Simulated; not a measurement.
# NaHF2: energy over two strains, part 2 of 3

A grid of calculations on NaHF2 (R-3m, No. 166; 4 atoms in the cell), to see where the energy is lowest and how it rises around there.

DFT PBE+D3(BJ), scalar-relativistic, plane waves, PAW. Earlier steps stand in the parts before.

**4. Full relaxation**

Input file input.yaml:

```yaml
crystal:
  lattice:
    - [1.7309203003, 0.9993473013, 4.6170337775]
    - [-1.7309203003, 0.9993473013, 4.6170337775]
    - [0.0, -1.9986946026, 4.6170337775]
  atoms:
    - { symbol: Na, position: [0.0, 0.0, 0.0] }
    - { symbol: H, position: [0.5, 0.5, 0.5] }
    - { symbol: F, position: [0.4174035922, 0.4174035922, 0.4174035922] }
    - { symbol: F, position: [0.5825964078, 0.5825964078, 0.5825964078] }
basis:
  ecutwfc: 520.0
kpoints:
  mp_grid: { grid: [9, 9, 9] }
hamiltonian:
  xc: pbe
  dispersion: d3bj
scf:
  occupations: { method: gaussian, width: 0.02 }
output:
  forces: true
  stress: true
  eigenvalues: true
relax:
  adjacent_minimum: "off"
  f_tol: 0.005
  max_steps: 80
  cell: { stress_tol: 0.05 }
```

Run with:

```
> dft run input.yaml --threads 1 --pin off --max-ram 2048MiB --backend cpu --events-out ev --progress --plain --runs-dir out
```

The log of the run:

```text
Warning: RAYON_NUM_THREADS=1 ignored (pool sized by the plan → 1); use --threads N
basis.fft_grid_basis auto: the FFT boxes are laid along the combinations [[1, 0, -1], [0, 1, -1], [0, 0, 1]] of the cell's own vectors, 3.462, 3.462 and 5.031 Å long. The dense box has 27×27×40 points. Along the cell's own vectors, as sized, it would have 40×40×40, 2.19 times as many. Of the 12 symmetry operations that the crystal satisfies within crystal.symmetry.tolerance (time reversal apart; of a slab, those that keep its plane) the dense box along the cell's own vectors carries 12, and the one as laid loses 8 of those. basis.fft_grid_basis: typed keeps the cell's own vectors: state it where this run's energies or levels are differenced outside the engine with another run's, or held beside a run that keeps those vectors.
Engine: dft, x86_64-unknown-linux-gnu
Pseudopotentials: kind: paw
Pseudopotential: Na, paw, valence charge 9, recommended cutoff 420 eV (normal), Na.paw
Pseudopotential: H, paw, valence charge 1, recommended cutoff 420 eV (normal), H.paw
Pseudopotential: F, paw, valence charge 7, recommended cutoff 420 eV (normal), F.paw
Functional definition: PBE
  parameter kappa = 0.804
  parameter beta = 0.06672455060314922
  exchange = pbe_x(kappa = kappa, mu = beta*pi^2/3)
  correlation = pbe_c(beta = beta)
Crystal: 4 atoms, lattice volume = 47.919 Å³
Basis set: ecut = 520 eV, 1307 PW (Γ), FFT grids on a1−a3, a2−a3, a3, exchange–correlation on 54×54×80 points (8 copies of the dense FFT grid, shifted against one another)
Bands: 16, of which v1, the nominal top of the filled ones, is band 12 counted from 1 (11 counted from 0)
Symmetry: 12 space group operations
Space group: R-3m (ITA 166), of the structure as read, at distance tolerance 3.6e-5 Å
k-points: 85 of 729
Non-local potential: Na, projectors of the file, l = 0: 3, l = 1: 2, l = 2: 1
Non-local potential: H, projectors of the file, l = 0: 2, l = 1: 1
Non-local potential: F, projectors of the file, l = 0: 2, l = 1: 2, l = 2: 1
PAW form: soft (Blöchl's): semilocal exchange-correlation on the pseudo side does not see the compensation charge
PAW one-centre angular grid: Na, 110 points (default); XC on 64 Gauss nodes
PAW one-centre angular grid: H, 110 points (default); XC on 64 Gauss nodes
PAW one-centre angular grid: F, 110 points (default); XC on 64 Gauss nodes
Initial density: superposition of atomic densities (neutral atoms: chi_scale 0, normalization atom), corrected by the library's trained network
Initial wavefunctions: pseudopotential atomic-orbital guess
Functional: x = pbe(κ = 0.804, μ = 0.2195149727645171), c = pbe(β = 0.06672455060314922)
SCF iter   1: F=—  HF=-3122.810160 eV  |F-HF|=—  |Δ(HF+E_count)|=         —  Δρ=1.62e-3  dr2=2.90e-4  ethr=1.77e-3  ⟨swp⟩=6.0  Hψ=6590  notcnv=0
preconditioner: auto → none  [insulator: Δε(μ)=6.957 eV  Ē_g=22.510 eV  σ=0.020 eV  W_gap=1.00  n_scr=14 (ndim 8)  ℏωp=25.2 eV  f_vac=0.260  D(μ)=0.00/eV (n_scr^D=0)  ε∞_Penn≈2.2]
SCF iter   2: F=—  HF=-3122.811386 eV  |F-HF|=—  |Δ(HF+E_count)|=   1.23e-3  Δρ=8.67e-4  dr2=1.01e-4  ethr=1.21e-6  ⟨swp⟩=2.1  Hψ=3407  notcnv=0
SCF iter   3: F=—  HF=-3122.811553 eV  |F-HF|=—  |Δ(HF+E_count)|=   1.67e-4  Δρ=3.76e-4  dr2=1.75e-5  ethr=4.23e-7  ⟨swp⟩=2.0  Hψ=2120  notcnv=0
SCF iter   4: F=—  HF=-3122.811619 eV  |F-HF|=—  |Δ(HF+E_count)|=   6.59e-5  Δρ=5.45e-5  dr2=1.05e-6  ethr=7.28e-8  ⟨swp⟩=2.0  Hψ=2486  notcnv=0
SCF iter   5: F=—  HF=-3122.811618 eV  |F-HF|=—  |Δ(HF+E_count)|=   4.53e-7  Δρ=2.00e-5  dr2=1.03e-7  ethr=4.36e-9  ⟨swp⟩=2.0  Hψ=1824  notcnv=0
SCF iter   6: F=-3122.811619 eV  HF=-3122.811619 eV  |F-HF|=5.66e-9  |Δ(HF+E_count)|=   1.11e-7  Δρ=3.49e-6  dr2=2.10e-9  ethr=4.17e-10  ⟨swp⟩=5.0  Hψ=5652  notcnv=0
SCF 1 converged in 6 iterations: F = -3122.811619 eV  dr2 = 2.10e-9
relax step   1: F+E_penalty+E_count = -3122.81161861 eV  Δ(F+E_penalty+E_count) = +0.000e0 eV  max|allowed force component| = 2.106e-2 eV/Å  Δτ_max = 0.0000 Å  P = +0.102 GPa  Ω = 47.919 Å³  (6 SCF iters, dr2 threshold 1.00e-7 eV, accepted)
Crystal: 4 atoms, lattice volume = 48.009 Å³
Initial density: handed on by an earlier stage of this run
Initial wavefunctions: those handed on with the density
iter 1 solved again at ethr=8.17e-8 eV; its pass at ethr=3.10e-3 eV (dr2=1.96e-5 eV) is discarded
SCF iter   1: F=—  HF=-3122.811758 eV  |F-HF|=—  |Δ(HF+E_count)|=         —  Δρ=3.21e-4  dr2=2.33e-5  ethr=8.17e-8  ⟨swp⟩=2.0  Hψ=7978  notcnv=0
preconditioner: auto → none  [insulator: Δε(μ)=6.956 eV  Ē_g=22.502 eV  σ=0.020 eV  W_gap=1.00  n_scr=14 (ndim 8)  ℏωp=25.1 eV  f_vac=0.264  D(μ)=0.00/eV (n_scr^D=0)  ε∞_Penn≈2.2]
SCF iter   2: F=—  HF=-3122.811769 eV  |F-HF|=—  |Δ(HF+E_count)|=   1.14e-5  Δρ=1.55e-4  dr2=2.54e-6  ethr=8.17e-8  ⟨swp⟩=2.0  Hψ=2125  notcnv=0
SCF iter   3: F=—  HF=-3122.811770 eV  |F-HF|=—  |Δ(HF+E_count)|=   4.64e-7  Δρ=5.93e-5  dr2=5.04e-7  ethr=1.06e-8  ⟨swp⟩=2.0  Hψ=1863  notcnv=0
SCF iter   4: F=-3122.811770 eV  HF=-3122.811770 eV  |F-HF|=2.50e-8  |Δ(HF+E_count)|=   6.25e-8  Δρ=2.05e-5  dr2=7.52e-8  ethr=5.18e-10  ⟨swp⟩=5.7  Hψ=5982  notcnv=0
SCF 2 converged in 4 iterations: F = -3122.811770 eV  dr2 = 7.52e-8
relax step   2: F+E_penalty+E_count = -3122.81176981 eV  Δ(F+E_penalty+E_count) = -1.512e-4 eV  max|allowed force component| = 1.162e-2 eV/Å  Δτ_max = 0.0011 Å  P = +0.089 GPa  Ω = 48.009 Å³  energy of the carried Pulay correction = -2.614e-5 eV  (4 SCF iters, dr2 threshold 1.24e-7 eV, accepted)
Crystal: 4 atoms, lattice volume = 48.226 Å³
Basis set: ecut = 520 eV, 1319 PW (Γ), FFT grids on a1−a3, a2−a3, a3, exchange–correlation on 54×54×80 points (8 copies of the dense FFT grid, shifted against one another)
iter 1 solved again at ethr=3.79e-7 eV; its pass at ethr=3.10e-3 eV (dr2=9.09e-5 eV) is discarded
SCF iter   1: F=—  HF=-3122.811861 eV  |F-HF|=—  |Δ(HF+E_count)|=         —  Δρ=4.80e-4  dr2=1.02e-4  ethr=3.79e-7  ⟨swp⟩=2.0  Hψ=8179  notcnv=0
preconditioner: auto → none  [insulator: Δε(μ)=6.944 eV  Ē_g=22.476 eV  σ=0.020 eV  W_gap=1.00  n_scr=14 (ndim 8)  ℏωp=25.1 eV  f_vac=0.266  D(μ)=0.00/eV (n_scr^D=0)  ε∞_Penn≈2.2]
SCF iter   2: F=—  HF=-3122.811820 eV  |F-HF|=—  |Δ(HF+E_count)|=   4.05e-5  Δρ=2.27e-4  dr2=9.91e-6  ethr=3.79e-7  ⟨swp⟩=2.0  Hψ=2146  notcnv=0
SCF iter   3: F=—  HF=-3122.811836 eV  |F-HF|=—  |Δ(HF+E_count)|=   1.57e-5  Δρ=9.13e-5  dr2=1.75e-6  ethr=4.13e-8  ⟨swp⟩=2.0  Hψ=1867  notcnv=0
SCF iter   4: F=—  HF=-3122.811836 eV  |F-HF|=—  |Δ(HF+E_count)|=   8.85e-9  Δρ=3.90e-5  dr2=3.62e-7  ethr=7.27e-9  ⟨swp⟩=2.0  Hψ=1939  notcnv=0
SCF iter   5: F=-3122.811836 eV  HF=-3122.811836 eV  |F-HF|=2.05e-9  |Δ(HF+E_count)|=   3.92e-8  Δρ=4.05e-6  dr2=3.05e-9  ethr=2.47e-10  ⟨swp⟩=3.2  Hψ=5480  notcnv=0
SCF 3 converged in 5 iterations: F = -3122.811836 eV  dr2 = 3.05e-9
relax step   3: F+E_penalty+E_count = -3122.81183581 eV  Δ(F+E_penalty+E_count) = -6.600e-5 eV  max|allowed force component| = 4.430e-3 eV/Å  Δτ_max = 0.0011 Å  P = +0.005 GPa  Ω = 48.226 Å³  energy of the carried Pulay correction = -8.890e-5 eV  (5 SCF iters, dr2 threshold 5.94e-8 eV, accepted)
Initial wavefunctions: pseudopotential atomic-orbital guess (no wavefunctions were taken with the density)
iter 1 solved again at ethr=7.42e-8 eV; its pass at ethr=3.10e-3 eV (dr2=1.78e-5 eV) is discarded
SCF iter   1: F=—  HF=-3122.811738 eV  |F-HF|=—  |Δ(HF+E_count)|=         —  Δρ=6.03e-5  dr2=3.83e-8  ethr=7.42e-8  ⟨swp⟩=3.0  Hψ=10221  notcnv=0
preconditioner: auto → none  [insulator: Δε(μ)=6.939 eV  Ē_g=22.480 eV  σ=0.020 eV  W_gap=1.00  n_scr=14 (ndim 8)  ℏωp=25.1 eV  f_vac=0.266  D(μ)=0.00/eV (n_scr^D=0)  ε∞_Penn≈2.2]
SCF iter   2: F=—  HF=-3122.811850 eV  |F-HF|=—  |Δ(HF+E_count)|=   1.12e-4  Δρ=3.01e-5  dr2=9.56e-9  ethr=1.60e-10  ⟨swp⟩=2.6  Hψ=2461  notcnv=0
SCF iter   3: F=—  HF=-3122.811881 eV  |F-HF|=—  |Δ(HF+E_count)|=   3.09e-5  Δρ=2.76e-6  dr2=1.81e-9  ethr=3.98e-11  ⟨swp⟩=2.0  Hψ=2296  notcnv=0
SCF iter   4: F=-3122.811881 eV  HF=-3122.811881 eV  |F-HF|=3.60e-9  |Δ(HF+E_count)|=   2.51e-8  Δρ=4.45e-7  dr2=2.64e-11  ethr=1.00e-12  ⟨swp⟩=3.5  Hψ=5604  notcnv=0
SCF 4 converged in 4 iterations: F = -3122.811881 eV  dr2 = 2.64e-11
relax step   4: F+E_penalty+E_count = -3122.81188111 eV  Δ(F+E_penalty+E_count) = -4.530e-5 eV  max|allowed force component| = 4.404e-3 eV/Å  Δτ_max = 0.0000 Å  P = +0.005 GPa  Ω = 48.226 Å³  stress off target by 3.92e-2 GPa  SCF on the basis re-selected at this cell (its energy is not comparable with the rows above)  (4 SCF iters)
basis re-selected at this cell: Δ(F+E_penalty+E_count) = -4.530e-5 eV, ΔP = -0.001 GPa vs the last step (what re-selecting the basis moved, of the pressure what is left beyond the Pulay correction that the steps carried, after the strain that the cell walked since its last selection, with what the two solves' SCF thresholds leave and, on support functions, any second-order correction that the steps lacked; it is no measure of the basis error at this ecutwfc). This SCF's stress stands 3.92e-2 GPa from its target on what of the cell is left free (relax.cell.stress_tol is 5.00e-2 GPa) and its largest allowed force component is 4.40e-3 eV/Å (relax.f_tol is 5.00e-3 eV/Å): within both
SCF converged after 4 iterations
Free energy (F): -3122.811881 eV
Harris-Foulkes:  -3122.811881 eV  (|F-HF|=3.60e-9)
Internal energy: -3122.811881 eV  (E = F + TS)
E sigma→0 (E₀):  -3122.811881 eV
Fermi energy:    1.703807 eV
--- Per-component energies (eV) ---
  E_band       = -340.759093
  E_kinetic    = 548.171092
  E_local      = -2679.714034  (includes V_loc(G=0)·N_el)
  E_nonlocal   = 263.977720
  E_hartree    = 983.374780
  E_xc         = -208.239745
  E_vxc        = -267.108306  (∫ρ·V_xc dr)
  E_paw        = -665.043216  (= ΣΔE_a)
  E_vpaw       = -172.836375  (= ΣTr[D̂ρ^β])
  E_aug_tail   = 0.001205  (compensation charges beyond the density's cutoff)
  E_ewald      = -1365.008456
  E_disp       = -0.331226  (pairwise vdW)
  E_smearing   = -0.000000  (= −TS)
  E_closure    = -0.000000  (closes the sum)
  Σ components = -3122.811881   (vs F -3122.811881, Δ=0.00e0)
--- Forces (eV/Å), atoms counted from 1 ---
  atom   1  Na     0.00000000     0.00000000     0.00000000
  atom   2  H     -0.00000000     0.00000000     0.00000000
  atom   3  F      0.00000000    -0.00000000    -0.00440424
  atom   4  F     -0.00000000     0.00000000     0.00440424
  max |Σ_I F_I| component: 2.02e-18 eV/Å
--- Stress (GPa, compression-positive) ---
       -0.012551       0.000000      -0.000000
        0.000000      -0.012551       0.000000
       -0.000000       0.000000       0.039203
  P = ⅓ Tr σ = 0.0047 GPa (0.047 kbar)
--- Band table (eV; the first three rows and the last of 85) ---
  k-point 0: bands = ["-48.3235", "-22.2104", "-21.1762", "-20.2162", "-20.2162", "-20.0035", "-6.6631", "-2.2496", "-2.2496", "-1.9840", "-1.9840", "-1.9248", "5.1731", "11.4575", "12.6697", "15.6063"]
  k-point 1: bands = ["-48.3230", "-22.2130", "-21.1545", "-20.2182", "-20.2076", "-20.0261", "-6.6245", "-2.4001", "-2.2685", "-2.0697", "-1.9950", "-1.8944", "5.5034", "11.5489", "12.8170", "15.4325"]
  k-point 2: bands = ["-48.3217", "-22.2195", "-21.0950", "-20.2233", "-20.1884", "-20.0854", "-6.5247", "-2.7497", "-2.3161", "-2.1776", "-2.0225", "-1.9246", "6.3827", "11.7435", "13.2250", "14.0784"]
  k-point 84: bands = ["-48.3230", "-22.1824", "-21.1204", "-20.2182", "-20.1830", "-20.1529", "-6.0946", "-2.8231", "-2.5307", "-2.4664", "-1.8229", "-1.7789", "7.1634", "8.2870", "14.3246", "15.8098"]
--- Relaxed structure (3 steps of the walk, 3 accepted, 1 SCFs on fresh bases) ---
  F+E_penalty+E_count = -3122.81188111 eV   max|allowed force component| = 4.404e-3 eV/Å   (the final SCF, on the basis selected at the relaxed cell)
  cell:  # Å, volume = 48.2256 Å³
    - [1.7386654323582484, 1.003818955402732, 4.605267862065072]
    - [-1.7386654323582484, 1.003818955402732, 4.605267862065072]
    - [1.1401049390338374e-18, -2.007637910805464, 4.605267862065072]
  atoms:
    - { symbol: Na, position: [4.793292284439817e-36, 3.724594576723328e-35, -4.899150090122813e-35] }
    - { symbol: H, position: [0.5000000000000001, 0.5000000000000001, 0.5000000000000001] }
    - { symbol: F, position: [0.4172472278313389, 0.4172472278313389, 0.4172472278313389] }
    - { symbol: F, position: [0.5827527721686615, 0.5827527721686615, 0.5827527721686615] }
```

Wall time 51 s (1 thread of Intel Xeon at 2.50GHz (Skylake/Cascade Lake), shared host); peak memory 0.4 GiB.

Relaxation path:

| step | E - E(step 1) (eV/cell) | largest force component (eV/Å) | pressure (GPa) | volume (Å³) |
| --- | --- | --- | --- | --- |
| 1 | 0.0000 | 0.0211 | 0.10 | 47.92 |
| 2 | -0.0002 | 0.0116 | 0.09 | 48.01 |
| 3 | -0.0002 | 0.0044 | 0.01 | 48.23 |
| 4 | -0.0003 | 0.0044 | 0.00 | 48.23 |

Step 1 is the start. Step 4 repeats the geometry before it on a plane-wave basis chosen anew for that cell, so its energy need not be comparable with the rows above.

Lengths and angles in the start's conventional setting:

|  | before | after | change |
| --- | --- | --- | --- |
| a (Å) | 3.462 | 3.477 | +0.4 % |
| b (Å) | 3.462 | 3.477 | +0.4 % |
| c (Å) | 13.851 | 13.816 | -0.3 % |
| volume (Å³/atom) | 11.98 | 12.06 | +0.6 % |
| shortest distance (Å) | 1.144 | 1.143 | -0.1 % |
| space group (0.01 Å) | R-3m | R-3m | same |

Forces and stress were held to the start's 12 operations: a distortion of lower symmetry was not tested.

**5. The zero of the map**

Input file input.yaml:

```yaml
crystal:
  lattice:
    - [1.7386654324, 1.0038189554, 4.6052678621]
    - [-1.7386654324, 1.0038189554, 4.6052678621]
    - [0.0, -2.0076379108, 4.6052678621]
  atoms:
    - { symbol: Na, position: [0.0, 0.0, 0.0] }
    - { symbol: H, position: [0.5, 0.5, 0.5] }
    - { symbol: F, position: [0.4172472278, 0.4172472278, 0.4172472278] }
    - { symbol: F, position: [0.5827527722, 0.5827527722, 0.5827527722] }
basis:
  ecutwfc: 520.0
kpoints:
  mp_grid: { grid: [9, 9, 9] }
hamiltonian:
  xc: pbe
  dispersion: d3bj
scf:
  occupations: { method: gaussian, width: 0.05 }
output:
  forces: true
  stress: true
  eigenvalues: true
```

Run with:

```
> dft run input.yaml --threads 1 --pin off --max-ram 2048MiB --backend cpu --events-out ev --progress --plain --runs-dir out
```

The log of the run (excerpt; [...] marks lines left out):

```text
Warning: RAYON_NUM_THREADS=1 ignored (pool sized by the plan → 1); use --threads N
[...]
[... 5 set-up lines as earlier in the session ...]
[...]
Crystal: 4 atoms, lattice volume = 48.226 Å³
[...]
  atom   4  F     -0.00000000     0.00000000     0.00441022
[...]
--- Stress (GPa, compression-positive) ---
       -0.012532       0.000000      -0.000000
        0.000000      -0.012532       0.000000
       -0.000000       0.000000       0.039251
  P = ⅓ Tr σ = 0.0047 GPa (0.047 kbar)
--- Band table (eV; the first three rows and the last of 85) ---
  k-point 0: bands = ["-48.3235", "-22.2104", "-21.1762", "-20.2162", "-20.2162", "-20.0034", "-6.6631", "-2.2496", "-2.2496", "-1.9840", "-1.9840", "-1.9248", "5.1731", "11.4575", "12.6697", "15.6063"]
[...]
```

It took 12 s on 1 thread of Intel Xeon at 2.50GHz (Skylake/Cascade Lake), shared host; peak memory 0.38 GiB.

**6. Plan of the scan**

The energy is mapped over two homogeneous strains (x along [1 0 0], y along [1 2 0], z along [0 0 1] of the conventional cell).

First coordinate, engineering shear strain xy: 7 values from −14.0 %. Second coordinate, normal strain along z: 7 values from −11.0 %.

Nothing else is relaxed (fractional coordinates fixed). Energies count from the relaxed crystal. Points are written as (first, second).

Of the runs on the grid, 7 are shown in the steps below; the others differ only in the two coordinates.

**7. Point (−14.0 %, 3.7 %)**

Edit input.yaml of step 5 so:

```diff
@@ -2,5 +2,5 @@
   lattice:
-    - [1.7386654324, 1.0038189554, 4.6052678621]
-    - [-1.7386654324, 1.0038189554, 4.6052678621]
-    - [0.0, -2.0076379108, 4.6052678621]
+    - [1.6683981055, 0.8821123751, 4.7742811926]
+    - [-1.8089327593, 1.1255255357, 4.7742811926]
+    - [0.1405346538, -2.0076379108, 4.7742811926]
   atoms:
```

Run with:

```
> dft run input.yaml --threads 1 --pin off --max-ram 2048MiB --backend cpu --events-out ev --progress --plain --runs-dir out
```

The log of the run (excerpt; [...] marks lines left out):

```text
Warning: RAYON_NUM_THREADS=1 ignored (pool sized by the plan → 1); use --threads N
[...]
[... 5 set-up lines as earlier in the session ...]
[...]
Crystal: 4 atoms, lattice volume = 49.750 Å³
[...]
  atom   4  F      0.11385589     0.03434436    -0.89548594
[...]
--- Stress (GPa, compression-positive) ---
       -0.086007       2.100000      -0.968084
        2.100000      -0.014177      -0.277626
       -0.968084      -0.277626      -8.288875
  P = ⅓ Tr σ = -2.7964 GPa (-27.964 kbar)
--- Band table (eV; the first three rows and the last of 365) ---
  k-point 0: bands = ["-48.6213", "-22.1432", "-21.3952", "-20.5272", "-20.5137", "-20.2387", "-6.5883", "-2.4339", "-2.2620", "-2.1998", "-2.1794", "-2.0434", "4.8057", "10.8900", "11.9505", "14.0858"]
[...]
```

It took 40 s on 1 thread of Intel Xeon at 2.50GHz (Skylake/Cascade Lake), shared host; peak memory 0.58 GiB.

On the map this point reads 24 meV/atom.

**8. Grid point (−14.0 %, 11.0 %)**

Edit input.yaml of step 7 so:

```diff
@@ -2,5 +2,5 @@
   lattice:
-    - [1.6683981055, 0.8821123751, 4.7742811926]
-    - [-1.8089327593, 1.1255255357, 4.7742811926]
-    - [0.1405346538, -2.0076379108, 4.7742811926]
+    - [1.6683981055, 0.8821123751, 5.1118473269]
+    - [-1.8089327593, 1.1255255357, 5.1118473269]
+    - [0.1405346538, -2.0076379108, 5.1118473269]
   atoms:
```

Run with:

```
> dft run input.yaml --threads 1 --pin off --max-ram 2048MiB --backend cpu --events-out ev --progress --plain --runs-dir out
```

The log of the run (excerpt; [...] marks lines left out):

```text
Warning: RAYON_NUM_THREADS=1 ignored (pool sized by the plan → 1); use --threads N
[...]
[... 5 set-up lines as earlier in the session ...]
[...]
Crystal: 4 atoms, lattice volume = 53.268 Å³
[...]
  atom   4  F      0.07488388     0.02728636    -1.90249362
[...]
--- Stress (GPa, compression-positive) ---
       -0.861424       1.753886      -0.600856
        1.753886      -0.648909      -0.222246
       -0.600857      -0.222246     -19.852346
  P = ⅓ Tr σ = -7.1209 GPa (-71.209 kbar)
--- Band table (eV; the first three rows and the last of 365) ---
  k-point 0: bands = ["-49.2403", "-22.1283", "-21.7739", "-21.1472", "-21.1373", "-20.8096", "-6.4854", "-2.7745", "-2.6375", "-2.5151", "-2.4733", "-2.3551", "3.9860", "9.8841", "10.3202", "12.0454"]
[...]
```

Run time: 44 s. Hardware: 1 thread of Intel Xeon at 2.50GHz (Skylake/Cascade Lake), shared host; peak memory 0.6 GiB.

Energy on the map's scale: 104 meV/atom.

**9. The run at (−14.0 %, −3.7 %)**

Edit input.yaml of step 8 so:

```diff
@@ -2,5 +2,5 @@
   lattice:
-    - [1.6683981055, 0.8821123751, 5.1118473269]
-    - [-1.8089327593, 1.1255255357, 5.1118473269]
-    - [0.1405346538, -2.0076379108, 5.1118473269]
+    - [1.6683981055, 0.8821123751, 4.4362545316]
+    - [-1.8089327593, 1.1255255357, 4.4362545316]
+    - [0.1405346538, -2.0076379108, 4.4362545316]
   atoms:
```

Run with:

```
> dft run input.yaml --threads 1 --pin off --max-ram 2048MiB --backend cpu --events-out ev --progress --plain --runs-dir out
```

The log of the run (excerpt; [...] marks lines left out):

```text
[...]
SCF converged after 6 iterations
Free energy (F): -3122.699141 eV
[...]
E sigma→0 (E₀):  -3122.699141 eV
Fermi energy:    2.112701 eV
[...]
--- Forces (eV/Å), atoms counted from 1 ---
  atom   1  Na     0.00000000     0.00000000     0.00000000
  atom   2  H      0.00000000     0.00000000     0.00000000
  atom   3  F     -0.15817561    -0.04304328    -1.14192987
  atom   4  F      0.15817561     0.04304328     1.14192987
[...]
--- Stress (GPa, compression-positive) ---
        1.225928       2.564086      -1.398697
        2.564086       1.089036      -0.345607
       -1.398696      -0.345607      11.773285
  P = ⅓ Tr σ = 4.6961 GPa (46.961 kbar)
--- Band table (eV; the first three rows and the last of 365) ---
  k-point 0: bands = ["-47.9597", "-22.2316", "-20.9220", "-19.8660", "-19.8477", "-19.5953", "-6.6676", "-2.1440", "-1.9559", "-1.7847", "-1.6331", "-1.4949", "5.6035", "12.0987", "13.4891", "16.4894"]
[...]
```

It took 45 s on 1 thread of Intel Xeon at 2.50GHz (Skylake/Cascade Lake), shared host; peak memory 0.56 GiB.

On the map this point reads 28 meV/atom.

**10. The run at (−14.0 %, −11.0 %)**

Edit input.yaml of step 9 so:

```diff
@@ -2,5 +2,5 @@
   lattice:
-    - [1.6683981055, 0.8821123751, 4.4362545316]
-    - [-1.8089327593, 1.1255255357, 4.4362545316]
-    - [0.1405346538, -2.0076379108, 4.4362545316]
+    - [1.6683981055, 0.8821123751, 4.0986883973]
+    - [-1.8089327593, 1.1255255357, 4.0986883973]
+    - [0.1405346538, -2.0076379108, 4.0986883973]
   atoms:
```

Run with:

```
> dft run input.yaml --threads 1 --pin off --max-ram 2048MiB --backend cpu --events-out ev --progress --plain --runs-dir out
```

The log of the run (excerpt; [...] marks lines left out):

```text
Warning: RAYON_NUM_THREADS=1 ignored (pool sized by the plan → 1); use --threads N
[...]
[... 5 set-up lines as earlier in the session ...]
[...]
Crystal: 4 atoms, lattice volume = 42.710 Å³
[...]
  atom   4  F      0.20398852     0.05349592     4.92873415
[...]
--- Stress (GPa, compression-positive) ---
        3.301584       3.187358      -1.867153
        3.187358       2.859618      -0.426637
       -1.867154      -0.426637      45.922996
  P = ⅓ Tr σ = 17.3614 GPa (173.614 kbar)
--- Band table (eV; the first three rows and the last of 365) ---
  k-point 0: bands = ["-47.2482", "-22.4520", "-20.3015", "-19.1563", "-19.1319", "-18.8764", "-6.7004", "-1.8075", "-1.6116", "-1.2415", "-1.0961", "-0.5701", "6.3954", "13.5730", "15.2504", "17.0705"]
[...]
```

Run time: 43 s. Hardware: 1 thread of Intel Xeon at 2.50GHz (Skylake/Cascade Lake), shared host; peak memory 0.56 GiB.

That is 178 meV/atom from the zero.

[end of part 2 of 3]
